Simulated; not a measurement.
**SiGeH3+ (singlet): inputs that go wrong**

2 inputs are run for SiGeH3+ (singlet) as typed; the log has to tell whether the result can be used and what must change.

Method: the settings change from run to run; program: unnamed code, Gaussian basis.

21 further runs of the same task are left out: 2 for a mislabelled method, 9 that didn't finish, 10 set aside as unsound or not needed.

**1. The system**

The geometry is a PBE0/def2-TZVP stationary point (not a proven minimum) of the parent state, kept for this charge and spin. No spin-orbit coupling is included. The filled d shell of Ge may be among the frozen orbitals whatever the setting's name suggests; the logs give the count.

5 atoms, charge 1, spin multiplicity 1.

Atoms are counted from 1 here; the program's logs count them from 0.

Bond lengths: Si1–Ge2 2.352 Å, Si1–H3 1.492 Å, Si1–H4 1.492 Å, Ge2–H5 1.595 Å. Angles: Ge2–Si1–H3 129.6°, Ge2–Si1–H4 123.5°, H3–Si1–H4 106.9°, Si1–Ge2–H5 86.6°.

Geometry (Å):

```xyz
5
charge 1, multiplicity 1
Si    0.00000    0.01806    1.65161
Ge    0.00000   -0.02838   -0.70022
H     0.00000    1.18572    2.58064
H     0.00000   -1.20939    2.49922
H     0.00000    1.56556   -0.63706
```

**2. Try 1**

The input, in.yaml:

```yaml
crystal:
  periodic: [false, false, false]
  atoms:
    - {symbol: Si, position_ang: [0.000000, 0.009555, 0.874030]}
    - {symbol: Ge, position_ang: [0.000000, -0.015017, -0.370559]}
    - {symbol: H, position_ang: [0.000000, 0.627482, 1.365675]}
    - {symbol: H, position_ang: [0.000000, -0.640010, 1.322589]}
    - {symbol: H, position_ang: [0.000000, 0.828495, -0.337133]}
basis:
  gaussian: {orbitals: STO-3G}
total_charge: 1
magnetization: {spin_polarized: false}
correlation: {method: bccd, electrons: outside_noble_gas}
scf: {omitted_lower_state_checks: [cluster_reference]}
```

Launch:

```bash
$ dft run in.yaml --threads 1 --pin off --events-out ev --progress --plain --max-ram 2393MiB
```

The program printed:

```text
Functional definition: HF
  name "HF"
  cite "Fock, Z. Phys. 61, 126 (1930) doi:10.1007/BF01340294"
  parent pbe
  exchange = exact_x
  correlation = 0
these checks for a lower state are left out or cut short: cluster_reference
316 factors; integrals over basis functions are off by at most 5.8e-5 eV
mean field evaluation 1: about -63569.7646 eV, gradient 1.8e1 eV
mean field evaluation 2: about -63569.7968 eV, gradient 1.8e1 eV
mean field evaluation 4: about -63570.6383 eV, gradient 1.3e0 eV
mean field evaluation 8: about -63570.6587 eV, gradient 3.3e-3 eV
mean field -63570.65867932 eV, -2336.1786167249 hartree, gradient 1.6e-6 eV, S^2 0.000000; 0 other end points of the search recorded, 0 dependent functions left out; unrestricted orbitals would lower it
19 core orbitals not correlated: weight in the atoms' cores, before any rotation towards them, 0.861 or more for the frozen orbitals, at most 0.060 for the correlated occupied ones
reference -63570.65867932 eV, -2336.1786167249 hartree; 5, 5 occupied and 6, 6 virtual orbitals, 316 factors
second order -1.46173151 eV of doubles, -0.00000000 eV of singles
cycle   1  -1.78032500 eV  change   -3.2e-1 eV  update   5.4e-2
cycle   2  -1.93586978 eV  change   -1.6e-1 eV  update   2.5e-2
cycle   3  -1.94844896 eV  change   -1.3e-2 eV  update   1.0e-2
cycle   4  -1.94354469 eV  change    4.9e-3 eV  update   5.8e-3
cycle   5  -1.94517763 eV  change   -1.6e-3 eV  update   3.3e-3
cycle   6  -1.94455288 eV  change    6.2e-4 eV  update   1.1e-3
cycle   7  -1.94480961 eV  change   -2.6e-4 eV  update   3.8e-4
cycle   8  -1.94475530 eV  change    5.4e-5 eV  update   1.5e-4
cycle   9  -1.94463567 eV  change    1.2e-4 eV  update   5.4e-5
cycle  10  -1.94465749 eV  change   -2.2e-5 eV  update   1.6e-5
cycle  11  -1.94465679 eV  change    7.0e-7 eV  update   3.8e-6
Total energy: -63572.60333611 eV, -2336.2500815438 hartree
Checks for a lower state left out: cluster_reference
```

Run time: 0.27 s. Hardware: 1 thread of Arm Neoverse V1, shared host.

**Diagnosis.** The run converged, which proves nothing about the input. The coordinates are scaled by the bohr-ångström factor. The shortest distance is 0.79 Å, against 1.49 Å in the geometry of step 1. Its energy belongs to another geometry. Fix: restore the coordinates in ångström.

**3. Try 2**

The input, in.yaml:

```yaml
crystal:
  periodic: [false, false, false]
  atoms:
    - {symbol: Si, position_ang: [0.050000, -0.028376, -0.400224]}
    - {symbol: Ge, position_ang: [0.000000, -0.028376, -0.700224]}
    - {symbol: H, position_ang: [0.000000, 1.185718, 2.580640]}
    - {symbol: H, position_ang: [0.000000, -1.209392, 2.499223]}
    - {symbol: H, position_ang: [0.000000, 1.565561, -0.637062]}
basis:
  gaussian: {orbitals: def2-mTZVP}
total_charge: 1
magnetization: {spin_polarized: true, initial_magnetization: 0}
hamiltonian: {xc: {name: PBE}}
correlation: {method: ccsd_t, electrons: outside_noble_gas}
accuracy: high
scf: {lower_state_search: light}
```

Same command.

The program printed:

```text
Functional definition: PBE
  name "PBE"
  cite "Perdew, Burke & Ernzerhof, Phys. Rev. Lett. 77, 3865 (1996) doi:10.1103/PhysRevLett.77.3865"
  parent pbe
  parameter kappa = 0.804
  parameter beta = 0.06672455060314922
  exchange = pbe_x(kappa = kappa, mu = beta*pi^2/3)
  correlation = pbe_c(beta = beta)
1097 factors; integrals over basis functions are off by at most 4.7e-9 eV
mean field evaluation 1: about -60598.9961 eV, gradient 1.2e2 eV
mean field evaluation 2: about -60598.7284 eV, gradient 1.2e2 eV
mean field evaluation 4: about -60646.3436 eV, gradient 3.6e1 eV
mean field evaluation 8: about -60629.1070 eV, gradient 3.3e1 eV
mean field evaluation 16: about -60651.2772 eV, gradient 1.4e-1 eV
mean field evaluation 32: about -60652.0452 eV, gradient 2.3e-8 eV
mean field evaluation 64: about -60652.0452 eV, gradient 4.7e-8 eV
mean field evaluation 96: about -60609.4148 eV, gradient 5.9e1 eV
mean field -60652.04518293 eV, -2228.9215490400 hartree, gradient 2.3e-8 eV, S^2 0.886456; 3 other end points of the search recorded, 0 dependent functions left out
19 core orbitals not correlated, not the lowest: weight in the atoms' cores, before any rotation towards them, 0.342 or more for the frozen orbitals, at most 0.337 for the correlated occupied ones
reference -60593.03919191 eV, -2226.7531188657 hartree; 5, 5 occupied and 43, 43 virtual orbitals, 1097 factors
second order -2.47831694 eV of doubles, -0.30557953 eV of singles
cycle   1  -3.01884096 eV  change   -2.4e-1 eV  update   3.9e-2
cycle   2  -3.11380374 eV  change   -9.5e-2 eV  update   1.7e-2
cycle   3  -3.11643124 eV  change   -2.6e-3 eV  update   6.7e-3
cycle   4  -3.11737089 eV  change   -9.4e-4 eV  update   5.2e-3
cycle   5  -3.11921127 eV  change   -1.8e-3 eV  update   4.7e-3
cycle   6  -3.12346983 eV  change   -4.3e-3 eV  update   4.5e-3
cycle   7  -3.13702280 eV  change   -1.4e-2 eV  update   4.1e-3
cycle   8  -3.13765654 eV  change   -6.3e-4 eV  update   2.8e-3
cycle   9  -3.14895974 eV  change   -1.1e-2 eV  update   2.7e-3
cycle  10  -3.15934615 eV  change   -1.0e-2 eV  update   1.4e-3
cycle  11  -3.15883994 eV  change    5.1e-4 eV  update   3.0e-4
cycle  12  -3.15882212 eV  change    1.8e-5 eV  update   1.3e-4
cycle  13  -3.15892457 eV  change   -1.0e-4 eV  update   5.0e-5
cycle  14  -3.15889159 eV  change    3.3e-5 eV  update   2.0e-5
cycle  15  -3.15889486 eV  change   -3.3e-6 eV  update   8.9e-6
cycle  16  -3.15889504 eV  change   -1.7e-7 eV  update   4.4e-6
cycle  17  -3.15889532 eV  change   -2.8e-7 eV  update   1.9e-6
cycle  18  -3.15889570 eV  change   -3.8e-7 eV  update   6.9e-7
cycle  19  -3.15889481 eV  change    8.9e-7 eV  update   2.8e-7
cycle  20  -3.15889497 eV  change   -1.6e-7 eV  update   1.0e-7
cycle  21  -3.15889516 eV  change   -1.8e-7 eV  update   4.2e-8
cycle  22  -3.15889525 eV  change   -9.4e-8 eV  update   1.6e-8
cycle  23  -3.15889526 eV  change   -7.7e-9 eV  update   6.5e-9
cycle  24  -3.15889525 eV  change    9.5e-9 eV  update   3.9e-9
cycle  25  -3.15889524 eV  change    3.3e-9 eV  update   1.7e-9
cycle  26  -3.15889524 eV  change   6.0e-10 eV  update  6.4e-10
perturbative correction -0.03868583 eV, -0.0014216782 hartree
Total energy: -60596.23677299 eV, -2226.8706278029 hartree
```

Run time: 19 s. Hardware: 1 thread of Arm Neoverse V1, shared host; peak memory 0.27 GiB.

Diagnosis: The run converged, which proves nothing about the input. One atom lies on top of another. The shortest distance is 0.30 Å, against 1.49 Å in the geometry of step 1. Its energy belongs to another geometry. To mend it, restore its position.

**4. Summary**

```tsv
try	level	ended	cause	time
1	BCCD on RHF/STO-3G	converged	the coordinates are scaled by the bohr-ångström factor	0.27 s
2	CCSD(T)/def2-mTZVP	converged	one atom lies on top of another	19 s
```

2 converged. The input that converges on a wrong geometry or spin is the dangerous one: no error points at it, so geometry and ⟨S²⟩ have to be checked.
